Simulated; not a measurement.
# LuP: elastic constants

The task, for LuP: relax the cell, tighten the relaxation for response calculations and compute the elastic constants.

Program: an electronic-structure code. Level of theory: DFT PBE, scalar-relativistic, plane waves, PAW. These are calculated values, not measurements.

## (1) The system as given

It takes space group Fm-3m (No. 225, cubic). The conventional cell has a = 5.524 Å, b = 5.524 Å, c = 5.524 Å, α = 90.00°, β = 90.00°, γ = 90.00°. Around Lu (site symmetry m-3m) lie 6 P at 2.76 Å. P (site symmetry m-3m) is surrounded by 6 Lu at 2.76 Å.

As a file:

```cif
data_structure
_symmetry_space_group_name_H-M 'P 1'
_symmetry_Int_Tables_number 1
_cell_length_a 3.9059
_cell_length_b 3.9059
_cell_length_c 3.9059
_cell_angle_alpha 60.000
_cell_angle_beta 60.000
_cell_angle_gamma 60.000
_cell_volume 42.13
loop_
_atom_site_label
_atom_site_type_symbol
_atom_site_fract_x
_atom_site_fract_y
_atom_site_fract_z
_atom_site_occupancy
Lu1 Lu 0.00000 0.00000 0.00000 1
P1 P 0.50000 0.50000 0.50000 1
```

The structure comes from the Materials Project (structure only).

## (2) A first look at the start

input.yaml reads:

```yaml
crystal:
  lattice:
    - [0.0, 2.7618574834, 2.7618574834]
    - [2.7618574834, 0.0, 2.7618574834]
    - [2.7618574834, 2.7618574834, 0.0]
  atoms:
    - { symbol: Lu, position: [0.0, 0.0, 0.0] }
    - { symbol: P, position: [0.5, 0.5, 0.5] }
basis:
  ecutwfc: 420
kpoints:
  mp_grid: { grid: [6, 6, 6] }
hamiltonian:
  xc: pbe
scf:
  occupations: { method: gaussian, width: 0.1 }
output:
  forces: true
  stress: true
  eigenvalues: true
```

Launch:

```sh
> dft run input.yaml --threads 1 --pin off --max-ram 2560MiB --backend cpu --events-out ev --progress --plain --runs-dir out
```

Standard output (excerpt; [...] marks lines left out):

```text
Warning: RAYON_NUM_THREADS=1 ignored (pool sized by the plan → 1); use --threads N
[...]
Pseudopotentials: kind: paw
Pseudopotential: Lu, paw, valence charge 25, recommended cutoff 420 eV (normal), Lu.paw
Pseudopotential: P, paw, valence charge 5, recommended cutoff 420 eV (normal), P.paw
Functional definition: PBE
[...]
Crystal: 2 atoms, lattice volume = 42.134 Å³
Basis set: ecut = 420 eV, 869 PW (Γ), exchange–correlation on 54×54×54 points (8 copies of the dense FFT grid, shifted against one another)
Bands: 19, of which v1, the nominal top of the filled ones, is band 15 counted from 1 (14 counted from 0)
Symmetry: 48 space group operations
Space group: Fm-3m (ITA 225), of the structure as read, at distance tolerance 3.5e-5 Å
k-points: 16 of 216
[...]
SCF iter   1: F=—  HF=-15491.254153 eV  |F-HF|=—  |Δ(HF+E_count)|=         —  Δρ=1.14e-3  dr2=8.14e-4  ethr=1.77e-3  ⟨swp⟩=5.7  Hψ=1708  notcnv=0
[...]
SCF iter   6: F=-15491.252444 eV  HF=-15491.252444 eV  |F-HF|=2.89e-8  |Δ(HF+E_count)|=   3.24e-7  Δρ=1.12e-5  dr2=2.11e-8  ethr=3.33e-10  ⟨swp⟩=8.6  Hψ=1963  notcnv=0
[...]
SCF converged after 6 iterations
Free energy (F): -15491.252444 eV
[...]
E sigma→0 (E₀):  -15491.251423 eV
Entropy (-TS):   -0.002043 eV (-1.021 meV/atom)
Fermi energy:    12.329939 eV
[...]
--- Forces (eV/Å), atoms counted from 1 ---
  atom   1  Lu     0.00000000    -0.00000000     0.00000000
  atom   2  P      0.00000000     0.00000000     0.00000000
[...]
--- Stress (GPa, compression-positive) ---
        0.286667      -0.000000       0.000000
        0.000000       0.286667       0.000000
        0.000000      -0.000000       0.286667
  P = ⅓ Tr σ = 0.2867 GPa (2.867 kbar)
--- Band table (eV; the first three rows and the last of 16) ---
  k-point 0: bands = ["-43.1364", "-13.7773", "-13.7773", "-13.7773", "1.4636", "8.0077", "8.0077", "8.0077", "8.0588", "8.1138", "8.1138", "8.1138", "13.1215", "13.1215", "13.1215", "14.1580", "14.1580", "14.1580", "14.9899"]
[...]
```

Wall time 4.9 s (1 thread of Intel Xeon at 2.50GHz (Skylake/Cascade Lake), shared host); peak memory 0.32 GiB.

Read-out: pressure 0.3 GPa, largest force 0.00 eV/Å, gap on this mesh none (metal). The gap decides the next run's mesh: 14×14×14 points.

## (3) The relaxation

input.yaml: that of step 2 with these lines changed.

```diff
@@ -11,3 +11,3 @@
 kpoints:
-  mp_grid: { grid: [6, 6, 6] }
+  mp_grid: { grid: [14, 14, 14] }
 hamiltonian:
@@ -20 +20,10 @@
   eigenvalues: true
+  write_density: true
+  write_potential: true
+  elf: true
+  volumetric_format: npy
+relax:
+  adjacent_minimum: "off"
+  f_tol: 0.005
+  max_steps: 80
+  cell: { stress_tol: 0.05 }
```

Launch:

```sh
> dft run input.yaml --threads 1 --pin off --max-ram 2560MiB --backend cpu --events-out ev --progress --plain --runs-dir out
```

Standard output:

```text
Warning: RAYON_NUM_THREADS=1 ignored (pool sized by the plan → 1); use --threads N
Engine: dft, x86_64-unknown-linux-gnu
[... 4 set-up lines as earlier in the session ...]
  parameter kappa = 0.804
  parameter beta = 0.06672455060314922
  exchange = pbe_x(kappa = kappa, mu = beta*pi^2/3)
  correlation = pbe_c(beta = beta)
Crystal: 2 atoms, lattice volume = 42.134 Å³
Basis set: ecut = 420 eV, 869 PW (Γ), exchange–correlation on 54×54×54 points (8 copies of the dense FFT grid, shifted against one another)
Bands: 19, of which v1, the nominal top of the filled ones, is band 15 counted from 1 (14 counted from 0)
[... 2 set-up lines as earlier in the session ...]
k-points: 104 of 2744
Non-local potential: Lu, projectors of the file, l = 0: 3, l = 1: 2, l = 2: 2, l = 3: 3
Non-local potential: P, projectors of the file, l = 0: 2, l = 1: 2, l = 2: 2
PAW form: soft (Blöchl's): semilocal exchange-correlation on the pseudo side does not see the compensation charge
PAW one-centre angular grid: Lu, 590 points (default); XC on 64 Gauss nodes
PAW one-centre angular grid: P, 110 points (default); XC on 64 Gauss nodes
Initial density: superposition of atomic densities (neutral atoms: chi_scale 0, normalization atom), corrected by the library's trained network
Initial wavefunctions: pseudopotential atomic-orbital guess
Functional: x = pbe(κ = 0.804, μ = 0.2195149727645171), c = pbe(β = 0.06672455060314922)
SCF iter   1: F=—  HF=-15491.261541 eV  |F-HF|=—  |Δ(HF+E_count)|=         —  Δρ=7.53e-4  dr2=2.27e-4  ethr=1.77e-3  ⟨swp⟩=5.6  Hψ=11264  notcnv=0
preconditioner: auto → Kerker (q_TF=auto, 2.578 Å⁻¹)  [metal: Δε(μ)=0.096 eV  Ē_g=12.963 eV  σ=0.100 eV  W_gap=0.48  n_scr=14 (ndim 8)  ℏωp=30.3 eV  f_vac=0.000  D(μ)=0.22/eV (n_scr^D=0)]
SCF iter   2: F=—  HF=-15491.260191 eV  |F-HF|=—  |Δ(HF+E_count)|=   1.35e-3  Δρ=5.00e-4  dr2=9.34e-5  ethr=7.58e-7  ⟨swp⟩=4.0  Hψ=6721  notcnv=0
SCF iter   3: F=—  HF=-15491.260203 eV  |F-HF|=—  |Δ(HF+E_count)|=   1.27e-5  Δρ=3.02e-4  dr2=2.96e-5  ethr=3.11e-7  ⟨swp⟩=2.8  Hψ=4226  notcnv=0
SCF iter   4: F=—  HF=-15491.260193 eV  |F-HF|=—  |Δ(HF+E_count)|=   1.05e-5  Δρ=7.16e-5  dr2=1.52e-6  ethr=9.87e-8  ⟨swp⟩=2.9  Hψ=4208  notcnv=0
SCF iter   5: F=—  HF=-15491.260193 eV  |F-HF|=—  |Δ(HF+E_count)|=   2.04e-7  Δρ=3.59e-5  dr2=5.41e-7  ethr=5.05e-9  ⟨swp⟩=2.3  Hψ=3550  notcnv=0
SCF iter   6: F=-15491.260193 eV  HF=-15491.260193 eV  |F-HF|=1.43e-8  |Δ(HF+E_count)|=   2.76e-7  Δρ=8.98e-6  dr2=2.89e-8  ethr=3.33e-10  ⟨swp⟩=11.5  Hψ=20460  notcnv=0
SCF 1 converged in 6 iterations: F = -15491.260193 eV  dr2 = 2.89e-8
relax step   1: F+E_penalty+E_count = -15491.26019346 eV  Δ(F+E_penalty+E_count) = +0.000e0 eV  max|allowed force component| = 2.603e-29 eV/Å  Δτ_max = 0.0000 Å  P = +0.095 GPa  Ω = 42.134 Å³  (6 SCF iters, dr2 threshold 1.00e-7 eV, accepted)
Crystal: 2 atoms, lattice volume = 42.222 Å³
Initial density: handed on by an earlier stage of this run
Initial wavefunctions: those handed on with the density
iter 1 solved again at ethr=8.14e-9 eV; its pass at ethr=3.10e-3 eV (dr2=2.44e-6 eV) is discarded
SCF iter   1: F=—  HF=-15491.260171 eV  |F-HF|=—  |Δ(HF+E_count)|=         —  Δρ=9.35e-5  dr2=1.81e-6  ethr=8.14e-9  ⟨swp⟩=3.3  Hψ=14447  notcnv=0
preconditioner: auto → Kerker (q_TF=auto, 2.577 Å⁻¹)  [metal: Δε(μ)=0.096 eV  Ē_g=12.958 eV  σ=0.100 eV  W_gap=0.48  n_scr=14 (ndim 8)  ℏωp=30.2 eV  f_vac=0.000  D(μ)=0.22/eV (n_scr^D=0)]
SCF iter   2: F=—  HF=-15491.260173 eV  |F-HF|=—  |Δ(HF+E_count)|=   1.26e-6  Δρ=3.96e-5  dr2=7.56e-7  ethr=6.02e-9  ⟨swp⟩=2.6  Hψ=3867  notcnv=0
SCF iter   3: F=—  HF=-15491.260172 eV  |F-HF|=—  |Δ(HF+E_count)|=   2.26e-7  Δρ=3.28e-5  dr2=3.34e-7  ethr=2.52e-9  ⟨swp⟩=2.7  Hψ=3894  notcnv=0
SCF iter   4: F=—  HF=-15491.260172 eV  |F-HF|=—  |Δ(HF+E_count)|=   1.15e-7  Δρ=9.45e-6  dr2=4.83e-8  ethr=1.11e-9  ⟨swp⟩=2.1  Hψ=3515  notcnv=0
SCF iter   5: F=-15491.260172 eV  HF=-15491.260172 eV  |F-HF|=1.64e-11  |Δ(HF+E_count)|=   8.31e-9  Δρ=1.63e-6  dr2=1.22e-9  ethr=7.57e-11  ⟨swp⟩=11.2  Hψ=17294  notcnv=0
SCF 2 converged in 5 iterations: F = -15491.260172 eV  dr2 = 1.22e-9
relax step   2: F+E_penalty+E_count = -15491.26017219 eV  Δ(F+E_penalty+E_count) = +2.126e-5 eV  max|allowed force component| = 3.188e-30 eV/Å  Δτ_max = 0.0000 Å  P = -0.089 GPa  Ω = 42.222 Å³  energy of the carried Pulay correction = -2.310e-5 eV  (5 SCF iters, dr2 threshold 2.27e-8 eV, accepted)
Crystal: 2 atoms, lattice volume = 42.180 Å³
iter 1 solved again at ethr=1.95e-9 eV; its pass at ethr=3.10e-3 eV (dr2=5.86e-7 eV) is discarded
SCF iter   1: F=—  HF=-15491.260193 eV  |F-HF|=—  |Δ(HF+E_count)|=         —  Δρ=4.40e-5  dr2=4.48e-7  ethr=1.95e-9  ⟨swp⟩=3.2  Hψ=14436  notcnv=0
preconditioner: auto → Kerker (q_TF=auto, 2.578 Å⁻¹)  [metal: Δε(μ)=0.093 eV  Ē_g=12.958 eV  σ=0.100 eV  W_gap=0.46  n_scr=14 (ndim 8)  ℏωp=30.3 eV  f_vac=0.000  D(μ)=0.22/eV (n_scr^D=0)]
SCF iter   2: F=—  HF=-15491.260195 eV  |F-HF|=—  |Δ(HF+E_count)|=   1.71e-6  Δρ=1.89e-5  dr2=2.23e-7  ethr=1.49e-9  ⟨swp⟩=3.1  Hψ=4230  notcnv=0
SCF iter   3: F=—  HF=-15491.260195 eV  |F-HF|=—  |Δ(HF+E_count)|=   6.71e-8  Δρ=1.62e-5  dr2=9.93e-8  ethr=7.42e-10  ⟨swp⟩=2.8  Hψ=4018  notcnv=0
SCF iter   4: F=—  HF=-15491.260195 eV  |F-HF|=—  |Δ(HF+E_count)|=   2.82e-8  Δρ=7.73e-6  dr2=2.71e-8  ethr=3.31e-10  ⟨swp⟩=2.5  Hψ=3543  notcnv=0
SCF iter   5: F=-15491.260195 eV  HF=-15491.260195 eV  |F-HF|=4.27e-10  |Δ(HF+E_count)|=   6.78e-9  Δρ=2.09e-6  dr2=1.82e-9  ethr=6.55e-11  ⟨swp⟩=10.2  Hψ=16270  notcnv=0
SCF 3 converged in 5 iterations: F = -15491.260195 eV  dr2 = 1.82e-9
relax step   3: F+E_penalty+E_count = -15491.26019509 eV  Δ(F+E_penalty+E_count) = -2.289e-5 eV  max|allowed force component| = 6.705e-30 eV/Å  Δτ_max = 0.0000 Å  P = -0.000 GPa  Ω = 42.180 Å³  energy of the carried Pulay correction = -1.196e-5 eV  (5 SCF iters, dr2 threshold 1.97e-8 eV, accepted)
Initial wavefunctions: pseudopotential atomic-orbital guess (no wavefunctions were taken with the density)
iter 1 solved again at ethr=5.26e-9 eV; its pass at ethr=3.10e-3 eV (dr2=1.58e-6 eV) is discarded
SCF iter   1: F=—  HF=-15491.260202 eV  |F-HF|=—  |Δ(HF+E_count)|=         —  Δρ=2.22e-6  dr2=1.81e-9  ethr=5.26e-9  ⟨swp⟩=6.0  Hψ=21612  notcnv=0
preconditioner: auto → Kerker (q_TF=auto, 2.578 Å⁻¹)  [metal: Δε(μ)=0.094 eV  Ē_g=12.959 eV  σ=0.100 eV  W_gap=0.46  n_scr=14 (ndim 8)  ℏωp=30.3 eV  f_vac=0.000  D(μ)=0.22/eV (n_scr^D=0)]
SCF iter   2: F=—  HF=-15491.260203 eV  |F-HF|=—  |Δ(HF+E_count)|=   1.22e-6  Δρ=1.49e-6  dr2=9.98e-10  ethr=6.03e-12  ⟨swp⟩=3.6  Hψ=5192  notcnv=0
SCF iter   3: F=—  HF=-15491.260203 eV  |F-HF|=—  |Δ(HF+E_count)|=  2.44e-10  Δρ=8.57e-7  dr2=2.36e-10  ethr=3.33e-12  ⟨swp⟩=2.8  Hψ=4265  notcnv=0
SCF iter   4: F=—  HF=-15491.260203 eV  |F-HF|=—  |Δ(HF+E_count)|=  2.66e-10  Δρ=4.78e-7  dr2=3.66e-11  ethr=1.00e-12  ⟨swp⟩=3.4  Hψ=4453  notcnv=0
SCF iter   5: F=-15491.260203 eV  HF=-15491.260203 eV  |F-HF|=1.82e-12  |Δ(HF+E_count)|=  3.64e-12  Δρ=2.40e-7  dr2=1.13e-11  ethr=1.00e-12  ⟨swp⟩=9.2  Hψ=13766  notcnv=0
SCF 4 converged in 5 iterations: F = -15491.260203 eV  dr2 = 1.13e-11
relax step   4: F+E_penalty+E_count = -15491.26020305 eV  Δ(F+E_penalty+E_count) = -7.960e-6 eV  max|allowed force component| = 1.413e-30 eV/Å  Δτ_max = 0.0000 Å  P = +0.000 GPa  Ω = 42.180 Å³  stress off target by 3.43e-4 GPa  SCF on the basis re-selected at this cell (its energy is not comparable with the rows above)  (5 SCF iters)
basis re-selected at this cell: Δ(F+E_penalty+E_count) = -7.960e-6 eV, ΔP = +0.000 GPa vs the last step (what re-selecting the basis moved, of the pressure what is left beyond the Pulay correction that the steps carried, after the strain that the cell walked since its last selection, with what the two solves' SCF thresholds leave and, on support functions, any second-order correction that the steps lacked; it is no measure of the basis error at this ecutwfc). This SCF's stress stands 3.43e-4 GPa from its target on what of the cell is left free (relax.cell.stress_tol is 5.00e-2 GPa) and its largest allowed force component is 1.41e-30 eV/Å (relax.f_tol is 5.00e-3 eV/Å): within both
SCF converged after 5 iterations
Free energy (F): -15491.260203 eV
Harris-Foulkes:  -15491.260203 eV  (|F-HF|=1.82e-12)
Internal energy: -15491.259106 eV  (E = F + TS)
E sigma→0 (E₀):  -15491.259655 eV
Entropy (-TS):   -0.001097 eV (-0.549 meV/atom)
Fermi energy:    12.516625 eV
--- Per-component energies (eV) ---
  E_band       = 10.239802
  E_kinetic    = 490.737472
  E_local      = -7142.747533  (includes V_loc(G=0)·N_el)
  E_nonlocal   = 608.891957
  E_hartree    = 3014.177263
  E_xc         = -281.560113
  E_vxc        = -321.531821  (∫ρ·V_xc dr)
  E_paw        = -7942.728921  (= ΣΔE_a)
  E_vpaw       = 346.535112  (= ΣTr[D̂ρ^β])
  E_aug_tail   = 0.000039  (compensation charges beyond the density's cutoff)
  E_ewald      = -4238.029270
  E_smearing   = -0.001097  (= −TS)
  E_closure    = -0.000000  (closes the sum)
  Σ components = -15491.260203   (vs F -15491.260203, Δ=0.00e0)
--- Forces (eV/Å), atoms counted from 1 ---
  atom   1  Lu     0.00000000    -0.00000000    -0.00000000
  atom   2  P      0.00000000    -0.00000000     0.00000000
  max |Σ_I F_I| component: 3.48e-30 eV/Å
--- Stress (GPa, compression-positive) ---
        0.000343      -0.000000      -0.000000
       -0.000000       0.000343      -0.000000
       -0.000000      -0.000000       0.000343
  P = ⅓ Tr σ = 0.0003 GPa (0.003 kbar)
--- Band table (eV; the first three rows and the last of 104) ---
  k-point 0: bands = ["-43.1527", "-13.7933", "-13.7933", "-13.7933", "1.4442", "7.9904", "7.9904", "7.9904", "8.0418", "8.0964", "8.0964", "8.0964", "13.0941", "13.0941", "13.0941", "14.1433", "14.1433", "14.1433", "14.9733"]
  k-point 1: bands = ["-43.1524", "-13.8025", "-13.7943", "-13.7943", "1.5162", "7.9877", "7.9935", "7.9935", "8.0430", "8.0942", "8.0942", "8.0965", "12.4956", "12.7334", "12.7334", "14.2917", "14.2917", "14.3996", "15.3781"]
  k-point 2: bands = ["-43.1517", "-13.8283", "-13.7970", "-13.7970", "1.7261", "7.9796", "8.0028", "8.0028", "8.0463", "8.0883", "8.0883", "8.0967", "11.4567", "12.1150", "12.1150", "14.5896", "14.5896", "14.6386", "16.2687"]
  k-point 103: bands = ["-43.1456", "-13.9115", "-13.8911", "-13.8599", "3.2187", "8.0109", "8.0403", "8.0523", "8.0719", "8.0732", "8.0814", "8.0938", "9.7068", "9.9673", "10.0166", "15.1280", "16.1208", "16.3636", "18.2716"]
--- Relaxed structure (3 steps of the walk, 3 accepted, 1 SCFs on fresh bases) ---
  F+E_penalty+E_count = -15491.26020305 eV   max|allowed force component| = 1.413e-30 eV/Å   (the final SCF, on the basis selected at the relaxed cell)
  cell:  # Å, volume = 42.1796 Å³
    - [-7.897826650988163e-34, 2.762852218475108, 2.762852218475108]
    - [2.762852218475108, 6.114446439474707e-34, 2.762852218475108]
    - [2.762852218475108, 2.762852218475108, 2.292917414803015e-34]
  atoms:
    - { symbol: Lu, position: [6.682759246137636e-35, -7.554423495633991e-35, -1.1622189993261251e-35] }
    - { symbol: P, position: [0.5, 0.5, 0.5] }
```

It took 65 s on 1 thread of Intel Xeon at 2.50GHz (Skylake/Cascade Lake), shared host; peak memory 0.41 GiB.

Relaxation path:

```csv
step,energy from step 1 (eV/cell),largest force component (eV/Å),pressure (GPa),volume (Å³)
1,0.0000,0.0000,0.10,42.13
2,0.0000,0.0000,-0.09,42.22
3,0.0000,0.0000,0.00,42.18
4,0.0000,0.0000,0.00,42.18
```

Step 1 is the start. Step 4 repeats the geometry before it on a plane-wave basis chosen anew for that cell, so its energy need not be comparable with the rows above.

Lengths and angles in the start's conventional setting:

|  | before | after | change |
| --- | --- | --- | --- |
| a (Å) | 5.524 | 5.526 | 0.0 % |
| b (Å) | 5.524 | 5.526 | 0.0 % |
| c (Å) | 5.524 | 5.526 | 0.0 % |
| volume (Å³/atom) | 21.07 | 21.09 | +0.1 % |
| shortest distance (Å) | 2.762 | 2.763 | 0.0 % |
| space group (0.01 Å) | Fm-3m | Fm-3m | same |

The run keeps the 48 symmetry operations of the start, so it could not have lowered the symmetry.

Axes a, b and c in the maps are those of this run's conventional cell (a, b, c = 5.526, 5.526, 5.526 Å).

Density in a lattice plane of the grid's cell (edges 5.53 and 5.53 Å, at 0.000 of the third edge), which holds Lu and P.

Values in e/Å³, 12 rows by 12 columns:
```
15.02  5.43  0.58  0.23  0.46  0.67  0.50  0.68  0.46  0.22  0.58  5.43
 1.16  0.58  0.17  0.13  0.25  0.46  0.58  0.46  0.25  0.13  0.17  0.58
 0.29  0.23  0.13  0.10  0.13  0.23  0.29  0.22  0.13  0.10  0.13  0.22
 0.58  0.46  0.25  0.13  0.17  0.58  1.16  0.58  0.17  0.13  0.25  0.46
 0.50  0.67  0.46  0.23  0.58  5.43 15.02  5.43  0.58  0.22  0.46  0.68
 0.03  0.50  0.58  0.29  1.16 15.02 47.44 15.02  1.16  0.29  0.58  0.50
 0.50  0.68  0.46  0.22  0.58  5.43 15.02  5.43  0.58  0.23  0.46  0.67
 0.58  0.46  0.25  0.13  0.17  0.58  1.16  0.58  0.17  0.13  0.25  0.46
 0.29  0.22  0.13  0.10  0.13  0.22  0.29  0.23  0.13  0.10  0.13  0.23
 1.16  0.58  0.17  0.13  0.25  0.46  0.58  0.46  0.25  0.13  0.17  0.58
15.02  5.43  0.58  0.22  0.46  0.68  0.50  0.67  0.46  0.23  0.58  5.43
47.44 15.02  1.16  0.29  0.58  0.50  0.03  0.50  0.58  0.29  1.16 15.02
```
Columns run along the first of these edges and rows up along the second, over one cell in 12 and 12 even steps from the bottom left corner. Atoms in the plane (fractional): Lu at (0.00, 0.00), Lu at (0.50, 0.50), P at (0.00, 0.50), P at (0.50, 1.00).

ELF in the same plane.

Ten even steps from ' ' (0.02) to '@' (0.86):
```
@@@@@@%%==..--%%@@%%++..  ..++%%@@%%--..==%%@@@@
@@@@%%++::..--##@@@@%%**++**%%@@@@##--..::++%%@@
##**==::    --**%%@@@@@@@@@@@@@@%%**--    ::==**
::::..    ..::==**##%%%%%%%%%%##**==::..    ..::
--------::::::::::--------------::::::::::------
%%%%%%##**==::..    ..::::::..    ..::==**##%%%%
@@@@@@@@%%**--    ::==**##**==::    --**%%@@@@@@
++**%%@@@@##--..::++%%@@@@@@%%++::..--##@@@@%%**
  ..++%%@@%%--..==%%@@@@@@@@@@%%==..--%%@@%%++..
    --%%@@%%--..++%%@@@@@@@@@@%%++..--%%@@%%--  
  ..++%%@@%%--..==%%@@@@@@@@@@%%==..--%%@@%%++..
++**%%@@@@##--..::++%%@@@@@@%%++::..--##@@@@%%**
@@@@@@@@%%**--    ::==**##**==::    --**%%@@@@@@
%%%%%%##**==::..    ..::::::..    ..::==**##%%%%
--------::::::::::--------------::::::::::------
::::..    ..::==**##%%%%%%%%%%##**==::..    ..::
##**==::    --**%%@@@@@@@@@@@@@@%%**--    ::==**
@@@@%%++::..--##@@@@%%**++**%%@@@@##--..::++%%@@
@@@@@@%%==..--%%@@%%++..  ..++%%@@%%--..==%%@@@@
@@@@@@%%++..--%%@@%%--      --%%@@%%--..++%%@@@@
```
Columns run along the first of these edges and rows up along the second, over one cell in 24 and 20 even steps from the bottom left corner. Atoms in the plane (fractional): Lu at (0.00, 0.00), Lu at (0.50, 0.50), P at (0.00, 0.50), P at (0.50, 1.00).

Both are smooth fields of the valence electrons: close to the nuclei they are not physical.

Maxima of ELF outside the ion cores: 0.84 in the shell around P, 0.9 Å from P.

(Part 1 of 2 ends here.)
